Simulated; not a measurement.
# SrTiO3: P on a O site, part 3 of 4

Aim: put P on a O site into a supercell of SrTiO3, relax it, and see where its spin, its levels and any extra charge sit.

DFT PBE, scalar-relativistic, plane waves, PAW.

**4. The neutral defect**

The input, input.yaml:

```yaml
crystal:
  lattice:
    - [7.81056, 0.0, 0.0]
    - [0.0, 7.81056, 0.0]
    - [0.0, 0.0, 7.81056]
  atoms:
    - { symbol: Sr, position: [0.248829559, 0.2574323936, 0.238981783], spin: 0.2 }
    - { symbol: Sr, position: [0.2482678516, 0.2620195005, 0.7446901048], spin: 0.2 }
    - { symbol: Sr, position: [0.2481058272, 0.7369010931, 0.2586389307], spin: 0.2 }
    - { symbol: Sr, position: [0.2494644686, 0.7251229546, 0.7257220242], spin: 0.2 }
    - { symbol: Sr, position: [0.7486536111, 0.267994042, 0.2522315538] }
    - { symbol: Sr, position: [0.7498757972, 0.2671763554, 0.73559037] }
    - { symbol: Sr, position: [0.7478750564, 0.7465468921, 0.2527769302] }
    - { symbol: Sr, position: [0.7496820717, 0.7466233995, 0.7348549557] }
    - { symbol: Ti, position: [-0.0314941829, 0.0155569629, -0.0098911284], spin: 0.2 }
    - { symbol: Ti, position: [-0.0036121061, 0.0018313982, 0.4888135408] }
    - { symbol: Ti, position: [-0.007230557, 0.5132769637, -0.0075174565] }
    - { symbol: Ti, position: [-0.0024161152, 0.4993760576, 0.4921158858] }
    - { symbol: Ti, position: [0.5329776809, 0.0160537196, -0.0105790591], spin: 0.2 }
    - { symbol: Ti, position: [0.4918300295, 0.0016061564, 0.490923474] }
    - { symbol: Ti, position: [0.5041762171, 0.5134411585, -0.0078096412] }
    - { symbol: Ti, position: [0.4982107226, 0.4987899503, 0.4920280437] }
    - { symbol: P, position: [0.2509108383, -0.033377129, -0.0205505916], spin: 0.3 }
    - { symbol: O, position: [0.2530734045, 0.0031710033, 0.5480132164] }
    - { symbol: O, position: [0.2507854224, 0.5153800424, 0.0074369052] }
    - { symbol: O, position: [0.2514121263, 0.4928019256, 0.4885176033] }
    - { symbol: O, position: [0.7506246619, 0.0099407859, 0.0847235914] }
    - { symbol: O, position: [0.7532347146, -0.005121496, 0.4694878339] }
    - { symbol: O, position: [0.7504305207, 0.4771141462, -0.0126138202] }
    - { symbol: O, position: [0.7514004557, 0.5036446732, 0.5072239972] }
    - { symbol: O, position: [-0.0024669542, 0.2521822503, 0.0074830132], spin: 0.2 }
    - { symbol: O, position: [-0.000765801, 0.2507466783, 0.4989394215] }
    - { symbol: O, position: [-0.0417183826, 0.7457052554, -0.0024123943], spin: 0.2 }
    - { symbol: O, position: [0.0079436929, 0.7486103386, 0.5067464199] }
    - { symbol: O, position: [0.503862561, 0.2522882834, 0.009338298], spin: 0.2 }
    - { symbol: O, position: [0.5061900976, 0.2505434204, 0.4971273534] }
    - { symbol: O, position: [0.5425945125, 0.7454295025, -0.0048850746], spin: 0.2 }
    - { symbol: O, position: [0.4968005382, 0.748588621, 0.5087118442] }
    - { symbol: O, position: [0.040995767, -0.0042098432, 0.2579514955], spin: 0.06 }
    - { symbol: O, position: [-0.049142654, 0.0075617454, 0.7556858822], spin: 0.2 }
    - { symbol: O, position: [-0.0075818438, 0.5043518199, 0.2510362722] }
    - { symbol: O, position: [0.0110902329, 0.4958096347, 0.7478394532] }
    - { symbol: O, position: [0.461307712, -0.006429573, 0.2583932349], spin: 0.05 }
    - { symbol: O, position: [0.5527953776, 0.0090138661, 0.7553662827], spin: 0.2 }
    - { symbol: O, position: [0.5092482995, 0.506228517, 0.2510662345] }
    - { symbol: O, position: [0.4901700931, 0.493837838, 0.7476942902] }
magnetization:
  spin_polarized: true
basis:
  ecutwfc: 420
  fft_grid_basis: typed
kpoints:
  mp_grid: { grid: [2, 2, 2] }
hamiltonian:
  xc: pbe
  pseudopotentials: { kind: paw }
scf:
  occupations: { method: gaussian, width: 0.05 }
output:
  forces: true
  stress: false
  eigenvalues: true
  bader: true
  write_density: true
  volumetric_format: npy
  populations: true
```

Run with:

```sh
dft run input.yaml --threads 4 --pin off --max-ram 10240MiB --backend cpu --events-out ev --progress --plain --runs-dir out
```

The program printed:

```text
Warning: RAYON_NUM_THREADS=4 ignored (pool sized by the plan → 4); use --threads N
Engine: dft, aarch64-unknown-linux-gnu
Pseudopotentials: kind: paw
Pseudopotential: Sr, paw, valence charge 10, recommended cutoff 420 eV (normal), Sr.paw
Pseudopotential: Ti, paw, valence charge 12, recommended cutoff 420 eV (normal), Ti.paw
Pseudopotential: P, paw, valence charge 5, recommended cutoff 420 eV (normal), P.paw
Pseudopotential: O, paw, valence charge 6, recommended cutoff 420 eV (normal), O.paw
Functional definition: PBE
  parameter kappa = 0.804
  parameter beta = 0.06672455060314922
  exchange = pbe_x(kappa = kappa, mu = beta*pi^2/3)
  correlation = pbe_c(beta = beta)
Crystal: 40 atoms, lattice volume = 476.482 Å³
Basis set: ecut = 420 eV, 9315 PW (Γ), exchange–correlation on 108×108×108 points (8 copies of the dense FFT grid, shifted against one another)
Bands: 201, of which v1, the nominal top of the filled ones, is band 160 counted from 1 (159 counted from 0)
Symmetry: 1 space group operations
Space group: P1 (ITA 1), of the structure as read, at distance tolerance 7.8e-5 Å
Magnetic group: BNS 1.1 (UNI 1), of the structure as read, at distance tolerance 7.8e-5 Å
k-points: 8
Non-local potential: Sr, projectors of the file, l = 0: 3, l = 1: 2, l = 2: 2
Non-local potential: Ti, projectors of the file, l = 0: 3, l = 1: 2, l = 2: 3, l = 3: 1
Non-local potential: P, projectors of the file, l = 0: 2, l = 1: 2, l = 2: 2
Non-local potential: O, projectors of the file, l = 0: 2, l = 1: 2, l = 2: 1
PAW form: soft (Blöchl's): semilocal exchange-correlation on the pseudo side does not see the compensation charge
PAW one-centre angular grid: Sr, 110 points (default); XC on 64 Gauss nodes
PAW one-centre angular grid: Ti, 590 points (default); XC on 64 Gauss nodes
PAW one-centre angular grid: P, 110 points (default); XC on 64 Gauss nodes
PAW one-centre angular grid: O, 110 points (default); XC on 64 Gauss nodes
Initial density: superposition of atomic densities (chi_scale 0.1, normalization cell, long waves kept (reshape's long-wave potential 0.15 eV rms))
Starting moments: Σ|m| = 2.81 μB on 15 of 40 sites
Initial wavefunctions: pseudopotential atomic-orbital guess
Functional: x = pbe(κ = 0.804, μ = 0.2195149727645171), c = pbe(β = 0.06672455060314922)
SCF iter   1: F=—  HF=-62205.477912 eV  |F-HF|=—  |Δ(HF+E_count)|=         —  Δρ=3.22e-2 (↑3.22e-2 ↓3.08e-2)  dr2=1.98e1  dr2_m=2.39e-1  M=0.517 μB ∫|m|=0.713 μB  β_m=0.30  ethr=3.10e-3  ⟨swp⟩=8.2  Hψ=16278  notcnv=0  defer=122
Mixer restart at iter 1: flushing history
preconditioner: auto → Resta (q_TF=auto, 2.552 Å⁻¹)  ε∞=5.3  [insulator: Δε(μ)=0.100 eV  Ē_g=12.665 eV  σ=0.050 eV  W_gap=0.82  n_scr=146 (ndim 8)  ℏωp=26.3 eV  f_vac=0.000  D(μ)=2.69/eV (n_scr^D=6)  ε∞_Penn≈5.3]
spin=Collinear: Resta preconditioning applied to the charge; magnetization (m = ρ↑ − ρ↓) channel mixes plain (no charge-response kernel on spin).
SCF iter   2: F=—  HF=-62206.066807 eV  |F-HF|=—  |Δ(HF+E_count)|=   5.89e-1  Δρ=2.04e-2 (↑1.89e-2 ↓2.04e-2)  dr2=8.42e0  dr2_m=1.26e-1  M=0.565 μB ∫|m|=0.712 μB  β_m=0.51  ethr=3.10e-3  ⟨swp⟩=2.1  Hψ=4484  notcnv=0  defer=547
SCF iter   3: F=—  HF=-62216.145967 eV  |F-HF|=—  |Δ(HF+E_count)|=    1.01e1  Δρ=8.57e-3 (↑8.28e-3 ↓8.57e-3)  dr2=1.33e0  dr2_m=4.16e-2  M=1.000 μB ∫|m|=1.082 μB  β_m=0.64  ethr=2.64e-3  ⟨swp⟩=2.9  Hψ=4944  notcnv=0  defer=556
SCF iter   4: F=—  HF=-62217.895597 eV  |F-HF|=—  |Δ(HF+E_count)|=    1.75e0  Δρ=4.25e-3 (↑3.91e-3 ↓4.25e-3)  dr2=2.72e-1  dr2_m=4.01e-3  M=1.000 μB ∫|m|=1.103 μB  β_m=0.69  ethr=4.17e-4  ⟨swp⟩=3.6  Hψ=5835  notcnv=0  defer=544
SCF iter   5: F=—  HF=-62217.936113 eV  |F-HF|=—  |Δ(HF+E_count)|=   4.05e-2  Δρ=2.43e-3 (↑2.35e-3 ↓2.43e-3)  dr2=1.04e-1  dr2_m=7.40e-4  M=1.000 μB ∫|m|=1.108 μB  β_m=0.67  ethr=8.52e-5  ⟨swp⟩=2.8  Hψ=5532  notcnv=0  defer=544
SCF iter   6: F=—  HF=-62217.934113 eV  |F-HF|=—  |Δ(HF+E_count)|=   2.00e-3  Δρ=7.31e-4 (↑7.10e-4 ↓7.31e-4)  dr2=8.47e-3  dr2_m=1.07e-4  M=1.000 μB ∫|m|=1.108 μB  β_m=0.68  ethr=3.25e-5  ⟨swp⟩=2.1  Hψ=5276  notcnv=0  defer=539
SCF iter   7: F=—  HF=-62217.936165 eV  |F-HF|=—  |Δ(HF+E_count)|=   2.05e-3  Δρ=2.91e-4 (↑2.91e-4 ↓2.86e-4)  dr2=1.27e-3  dr2_m=1.89e-5  M=1.000 μB ∫|m|=1.108 μB  β_m=0.71  ethr=2.66e-6  ⟨swp⟩=2.0  Hψ=5129  notcnv=0  defer=538
SCF iter   8: F=—  HF=-62217.937386 eV  |F-HF|=—  |Δ(HF+E_count)|=   1.22e-3  Δρ=1.37e-4 (↑1.26e-4 ↓1.37e-4)  dr2=2.98e-4  dr2_m=4.25e-6  M=1.000 μB ∫|m|=1.109 μB  β_m=0.76  ethr=3.98e-7  ⟨swp⟩=2.0  Hψ=5097  notcnv=0  defer=538
SCF iter   9: F=—  HF=-62217.937544 eV  |F-HF|=—  |Δ(HF+E_count)|=   1.59e-4  Δρ=8.44e-5 (↑7.92e-5 ↓8.44e-5)  dr2=1.31e-4  dr2_m=1.24e-6  M=1.000 μB ∫|m|=1.109 μB  β_m=0.69  ethr=9.35e-8  ⟨swp⟩=2.0  Hψ=5129  notcnv=0  defer=538
SCF iter  10: F=—  HF=-62217.937540 eV  |F-HF|=—  |Δ(HF+E_count)|=   4.13e-6  Δρ=2.82e-5 (↑2.36e-5 ↓2.82e-5)  dr2=1.14e-5  dr2_m=4.19e-7  M=1.000 μB ∫|m|=1.109 μB  β_m=0.74  ethr=4.10e-8  ⟨swp⟩=2.0  Hψ=5101  notcnv=0  defer=538
SCF iter  11: F=—  HF=-62217.936012 eV  |F-HF|=—  |Δ(HF+E_count)|=   1.53e-3  Δρ=2.06e-5 (↑1.88e-5 ↓2.06e-5)  dr2=5.25e-6  dr2_m=1.42e-7  M=1.000 μB ∫|m|=1.109 μB  β_m=0.70  ethr=3.57e-9  ⟨swp⟩=2.0  Hψ=5800  notcnv=0  defer=538
SCF iter  12: F=—  HF=-62217.936013 eV  |F-HF|=—  |Δ(HF+E_count)|=   1.19e-6  Δρ=9.85e-6 (↑7.79e-6 ↓9.85e-6)  dr2=9.69e-7  dr2_m=6.13e-8  M=1.000 μB ∫|m|=1.109 μB  β_m=0.85  ethr=1.64e-9  ⟨swp⟩=2.0  Hψ=5253  notcnv=0  defer=538
SCF iter  13: F=—  HF=-62217.936014 eV  |F-HF|=—  |Δ(HF+E_count)|=   3.64e-7  Δρ=4.70e-6 (↑3.99e-6 ↓4.70e-6)  dr2=3.27e-7  dr2_m=1.13e-8  M=1.000 μB ∫|m|=1.109 μB  β_m=0.83  ethr=3.04e-10  ⟨swp⟩=2.1  Hψ=5770  notcnv=0  defer=538
SCF iter  14: F=—  HF=-62217.936014 eV  |F-HF|=—  |Δ(HF+E_count)|=   5.68e-9  Δρ=2.75e-6 (↑2.48e-6 ↓2.75e-6)  dr2=1.11e-7  dr2_m=2.34e-9  M=1.000 μB ∫|m|=1.109 μB  β_m=0.75  ethr=1.02e-10  ⟨swp⟩=2.0  Hψ=5357  notcnv=0  defer=538
SCF iter  15: F=—  HF=-62217.936014 eV  |F-HF|=—  |Δ(HF+E_count)|=  7.79e-10  Δρ=1.09e-6 (↑9.22e-7 ↓1.09e-6)  dr2=1.79e-8  dr2_m=6.11e-10  M=1.000 μB ∫|m|=1.109 μB  β_m=0.76  ethr=3.13e-11  ⟨swp⟩=14.2  Hψ=19640  notcnv=0
SCF iter  16: F=-62217.936014 eV  HF=-62217.936014 eV  |F-HF|=2.14e-9  |Δ(HF+E_count)|=  4.29e-10  Δρ=5.47e-7 (↑4.71e-7 ↓5.47e-7)  dr2=4.55e-9  dr2_m=1.62e-10  M=1.000 μB ∫|m|=1.109 μB  ethr=5.62e-12  ⟨swp⟩=3.0  Hψ=6992  notcnv=0
SCF 1 converged in 16 iterations: F = -62217.936014 eV  dr2 = 4.55e-9
SCF converged after 16 iterations
Magnetization: 1.0000 μB (160.0000 up, 159.0000 down)
Absolute magnetization: 1.1119 μB (∫|ρ↑−ρ↓|, with the PAW one-centre terms)
Spin contamination: 0.0048 ħ² per cell (⟨S²⟩ above its minimum at these occupations)
Per-site moments (μB) at R_I (Å): [(0.004218572059491183, 1.0782941005973192), (0.005553885323860013, 1.0475117323012282), (0.008704920310423385, 1.0681732894178448), (0.017586355854676994, 1.0530800709031618), (4.255743902915454e-5, 0.9912341743291946), (0.00090052648564272, 1.0483646611942345), (7.734318417693948e-5, 1.0066731648634344), (0.0003472604397667154, 1.058975801048043), (-0.006338244919662307, 0.7578523756917495), (0.008896653168252089, 0.7578120566535311), (-0.0014825332833165443, 0.7572278920439022), (7.749054758374592e-5, 0.7770674726579656), (-0.005311538264219978, 0.7571285074700582), (0.011287811831683864, 0.7560488385341722), (-0.0014645080779039199, 0.7576714176504317), (0.00017981088777685136, 0.7775277380721474), (0.3040693859062514, 0.9231870895737184), (0.007310900352630454, 0.7909404725973492), (0.0001915236673382338, 0.8178890159203781), (0.006250380467119257, 0.7954639589322721), (-0.0021573935884344106, 0.7655260331799004), (0.010357494435853303, 0.7861942240225821), (0.0005113207359990423, 0.7895971475175771), (0.000159268987501623, 0.7947787648622563), (0.0004727714078960309, 0.7701244621927007), (8.747814711857511e-5, 0.8013673175787087), (0.00010651056818685349, 0.7572278920439022), (2.843892950545595e-5, 0.8050715143878431), (0.0005895358935755478, 0.7695527016158495), (1.2004225503667016e-5, 0.8003962712239584), (0.0002105560054786254, 0.7576714176504317), (-1.2356868096957943e-5, 0.8066211920863738), (0.0567439687032908, 0.7578120566535311), (0.04793312432784741, 0.7578523756917495), (0.00023314427352977036, 0.7770674726579656), (0.00037539185868086864, 0.792412850538348), (0.054200780838561544, 0.7560488385341722), (0.04488991643843337, 0.7571285074700582), (0.00026232411390780585, 0.7775277380721474), (0.00028280689562955303, 0.7915464138043189)]
Free energy (F): -62217.936014 eV
Harris-Foulkes:  -62217.936014 eV  (|F-HF|=2.14e-9)
Internal energy: -62217.935990 eV  (E = F + TS)
E sigma→0 (E₀):  -62217.936002 eV
Entropy (-TS):   -0.000024 eV (-0.001 meV/atom)
Fermi energy:    11.499073 eV
--- Per-component energies (eV) ---
  E_band       = -1545.664021
  E_kinetic    = 8313.303035
  E_local      = -18990.154678  (includes V_loc(G=0)·N_el)
  E_nonlocal   = 2780.511247
  E_hartree    = 6700.387699
  E_xc         = -3968.235774
  E_vxc        = -4556.414593  (∫ρ·V_xc dr)
  E_paw        = -34126.490097  (= ΣΔE_a)
  E_vpaw       = -2493.743192  (= ΣTr[D̂ρ^β])
  E_aug_tail   = 0.057152  (compensation charges beyond the density's cutoff)
  E_ewald      = -22927.314574
  E_smearing   = -0.000024  (= −TS)
  E_closure    = -0.000000  (closes the sum)
  Σ components = -62217.936014   (vs F -62217.936014, Δ=0.00e0)
--- Forces (eV/Å), atoms counted from 1 ---
  atom   1  Sr     0.00053097     0.00703123    -0.00939669
  atom   2  Sr     0.00138622    -0.01088694     0.01380609
  atom   3  Sr     0.00103625    -0.00551069    -0.00129141
  atom   4  Sr    -0.00029012     0.00214403    -0.00138350
  atom   5  Sr     0.00112748     0.00519356    -0.00718006
  atom   6  Sr    -0.00059284     0.00296548     0.00204473
  atom   7  Sr    -0.00126319     0.00592413    -0.00261751
  atom   8  Sr     0.00001625    -0.00238128     0.00446762
  atom   9  Ti    -0.00637149     0.01624011    -0.01339736
  atom  10  Ti     0.01616080     0.00030522     0.00761822
  atom  11  Ti    -0.00111338     0.00110132    -0.00916958
  atom  12  Ti     0.00522772     0.00381103     0.00280748
  atom  13  Ti    -0.00205332     0.01472974     0.00032321
  atom  14  Ti    -0.02029502    -0.00027170     0.01164904
  atom  15  Ti    -0.00074677    -0.00153564    -0.00519934
  atom  16  Ti    -0.00484262     0.00084215     0.00107852
  atom  17  P      0.00499806    -0.01379061    -0.00255118
  atom  18  O     -0.00269112    -0.00736884     0.00133659
  atom  19  O      0.00322938     0.00299291     0.00039505
  atom  20  O     -0.00193019     0.00025854     0.00095144
  atom  21  O      0.00104920    -0.01110338    -0.00532319
  atom  22  O      0.00433172    -0.00051000    -0.00570177
  atom  23  O     -0.00310117    -0.00307047    -0.00256480
  atom  24  O     -0.00042925    -0.00083205     0.00154641
  atom  25  O     -0.02142237     0.00522658     0.01023709
  atom  26  O     -0.00859222     0.00003639    -0.00441137
  atom  27  O     -0.01423442    -0.00670520     0.00269057
  atom  28  O     -0.00154467    -0.00080741    -0.00336489
  atom  29  O      0.01955691     0.00984050     0.00868683
  atom  30  O      0.00802578     0.00381078    -0.00773079
  atom  31  O      0.01625010    -0.01338328    -0.00030026
  atom  32  O     -0.00009172    -0.00282894    -0.00397392
  atom  33  O      0.00039416     0.00244221     0.00015755
  atom  34  O      0.00317968    -0.00733389     0.00536278
  atom  35  O      0.00251438     0.00402154     0.00271734
  atom  36  O     -0.00253484    -0.00164894    -0.00090344
  atom  37  O      0.00585240     0.00490184    -0.00008134
  atom  38  O     -0.00200272    -0.00763668     0.00333942
  atom  39  O     -0.00178564     0.00318155     0.00561035
  atom  40  O      0.00308422     0.00063385    -0.00031220
  max |Σ_I F_I| component: 2.87e-5 eV/Å
--- Band table (eV; the first three rows and the last of 16) ---
[... 4 lines left out ...]
--- Löwdin populations: 40 sites ---
  site symbol       q [e]    m [muB]
     0     Sr      8.2700     0.0018
     1     Sr      8.2740     0.0028
     2     Sr      8.2703     0.0040
     3     Sr      8.2696     0.0097
     4     Sr      8.2630     0.0001
     5     Sr      8.2654     0.0003
     6     Sr      8.2649    -0.0000
     7     Sr      8.2677     0.0001
     8     Ti     10.9642    -0.0102
     9     Ti     10.8020     0.0119
    10     Ti     10.8175    -0.0022
    11     Ti     10.8296    -0.0000
    12     Ti     10.9663    -0.0075
    13     Ti     10.8017     0.0163
    14     Ti     10.8155    -0.0022
    15     Ti     10.8288     0.0001
    16      P      5.6203     0.6908
    17      O      6.8810     0.0079
    18      O      6.9210     0.0001
    19      O      6.8947     0.0058
    20      O      6.8039    -0.0034
    21      O      6.8612     0.0114
    22      O      6.8430     0.0006
    23      O      6.8954     0.0002
    24      O      6.8563     0.0008
    25      O      6.8632     0.0002
    26      O      6.8308     0.0008
    27      O      6.8968     0.0000
    28      O      6.8538     0.0009
    29      O      6.8631     0.0001
    30      O      6.8328     0.0009
    31      O      6.8965    -0.0000
    32      O      6.8200     0.0622
    33      O      6.8305     0.0564
    34      O      6.8690     0.0002
    35      O      6.8956     0.0004
    36      O      6.8148     0.0593
    37      O      6.8323     0.0527
    38      O      6.8715     0.0003
    39      O      6.8919     0.0003
  spilling = 0.008118 (of n_electrons = 319.000000)
--- Bader charges: 40 sites ---
  site symbol  charge [e]  shift [e]    m [muB]
     0     Sr      1.5706     0.0000     0.0095
     1     Sr      1.5565     0.0000     0.0125
     2     Sr      1.5429     0.0000     0.0168
     3     Sr      1.5250     0.0001     0.0338
     4     Sr      1.5748     0.0001     0.0001
     5     Sr      1.5675     0.0001     0.0018
     6     Sr      1.5772     0.0001     0.0002
     7     Sr      1.5731     0.0000     0.0007
     8     Ti      2.0575     0.0047    -0.0073
     9     Ti      2.2156     0.0045     0.0122
    10     Ti      2.2158     0.0047    -0.0020
    11     Ti      2.2218     0.0044     0.0001
    12     Ti      2.0547     0.0048    -0.0055
    13     Ti      2.2152     0.0045     0.0157
    14     Ti      2.2167     0.0046    -0.0020
    15     Ti      2.2224     0.0044     0.0002
    16      P     -0.8995     0.0002     0.6410
    17      O     -1.2701     0.0011     0.0119
    18      O     -1.3038     0.0008    -0.0001
    19      O     -1.2869     0.0013     0.0074
    20      O     -1.2241     0.0028    -0.0028
    21      O     -1.2539     0.0012     0.0131
    22      O     -1.2488     0.0016     0.0004
    23      O     -1.2889     0.0013     0.0002
    24      O     -1.2646     0.0017     0.0004
    25      O     -1.2739     0.0014     0.0002
    26      O     -1.2330     0.0020    -0.0002
    27      O     -1.2893     0.0011     0.0001
    28      O     -1.2626     0.0017     0.0006
    29      O     -1.2736     0.0014     0.0001
    30      O     -1.2323     0.0020     0.0000
    31      O     -1.2893     0.0011     0.0001
    32      O     -1.2093     0.0020     0.0658
    33      O     -1.2361     0.0020     0.0563
    34      O     -1.2735     0.0015     0.0003
    35      O     -1.2891     0.0013     0.0006
    36      O     -1.2069     0.0020     0.0636
    37      O     -1.2362     0.0020     0.0533
    38      O     -1.2743     0.0015     0.0003
    39      O     -1.2875     0.0013     0.0005
  estimated error of the sums over rays = 6.5e-4 e
```

Wall time 4.8 min (4 threads of Arm Neoverse N1, shared host); peak memory 2.8 GiB.

Spin density, up less down.

Spin density, up less down in a lattice plane of the grid's cell (edges 7.81 and 7.81 Å, at 0.992 of the third edge), which holds Ti and P and O.

Ten even steps from ' ' (-11.27 × 10⁻³ e/Å³) to '@' (25.27 × 10⁻³ e/Å³):
```
::....::==##%%##==::....::::::::----------::::::
::::....::==++==::....::::::::::----------::::::
--::::::::::::::::::::::------------------------
----::::::::::::::::::--------------------------
::----::::::::::::::----::----------------------
::::----::::::::::----::::----------------------
--::------------------::------------------------
::::::--------------::::--::::::----------::::::
::::::--------------::::::::::::----------::::::
::::::--------------::::::::----------------::::
::::::--------------::::::::::--------------::::
--------------------------::::--------------::::
------------------------------------------------
------------------------------------------------
------------------------------------------------
--------::::::::::------------------------------
----::::::------::::::--------------------------
::::::::----==----::::::::::::::----------::::::
....::::==**%%**==::::::....  ..::--::--::..    
......::++%%@@%%++::....::..  ..----::----..    
```
Columns run along the first of these edges and rows up along the second, over one cell in 24 and 20 even steps from the bottom left corner. Atoms in the plane (fractional): Ti at (0.97, 0.02), Ti at (0.99, 0.51), Ti at (0.53, 0.02), Ti at (0.50, 0.51), P at (0.25, 0.97), O at (0.25, 0.52), O at (0.75, 0.48), O at (1.00, 0.25), O at (0.96, 0.75), O at (0.50, 0.25), O at (0.54, 0.75).

> How large is the moment, and where does it sit?

The supercell carries 1.0 μB. The unpaired spin is localised: about 95 % lies on the atoms within 3.2 Å of the site, which are 40 % of all atoms; mostly on the P atom at the site (60 %), two O atoms 2.6 Å from the site (15 % together) and two O atoms 3.0 Å from the site (10 % together).

Density of the defect cell less that of the perfect one in a lattice plane of the grid's cell (edges 7.81 and 7.81 Å, at 0.992 of the third edge), which holds Ti and P and O.

Values in e/Å³, 12 rows by 12 columns:
```
-1.67 -0.11  0.29 -0.93  0.30 -0.11 -1.72  0.19 -0.29 -1.12 -0.29  0.18
-0.69 -0.29  0.16  0.35  0.17 -0.29 -0.71  0.45  0.05 -0.04  0.04  0.44
-2.35 -1.09 -0.02  0.05 -0.02 -1.10 -2.41  3.89  0.25  0.02  0.24  3.78
-0.23 -0.27 -0.01  0.05 -0.01 -0.27 -0.23  0.83  0.08 -0.03  0.08  0.80
 1.64  0.08  0.14  1.00  0.17  0.15  1.70  0.40 -0.17 -0.81 -0.16  0.49
-0.09 -0.79 -0.20 -0.59 -0.11 -0.53 -0.06  0.38 -0.17 -0.67 -0.11  0.75
-1.17 -0.17 -0.15 -0.65 -0.14 -0.16 -1.17 -0.08  0.26  1.92  0.28 -0.06
 0.02 -0.03 -0.02 -0.02 -0.02 -0.05  0.00  0.02  0.02  0.09  0.02  0.01
-0.26 -0.18  0.00  0.00 -0.01 -0.26 -0.36  0.15  0.01  0.00  0.01  0.09
-0.11 -0.05  0.02  0.03  0.02 -0.06 -0.13  0.07  0.01 -0.01  0.01  0.06
 1.01 -0.11 -0.07 -0.85 -0.06 -0.11  0.98  2.01 -0.18 -0.94 -0.18  1.87
-1.11 -1.82 -0.72 -7.28 -0.72 -1.85 -1.25  4.22 -1.02 -6.33 -1.02  4.05
```
Columns run along the first of these edges and rows up along the second, over one cell in 12 and 12 even steps from the bottom left corner. Atoms in the plane (fractional): Ti at (0.97, 0.02), Ti at (0.99, 0.51), Ti at (0.53, 0.02), Ti at (0.50, 0.51), P at (0.25, 0.97), O at (0.25, 0.52), O at (0.75, 0.48), O at (1.00, 0.25), O at (0.96, 0.75), O at (0.50, 0.25), O at (0.54, 0.75).

(Part 3 of 4 ends here.)
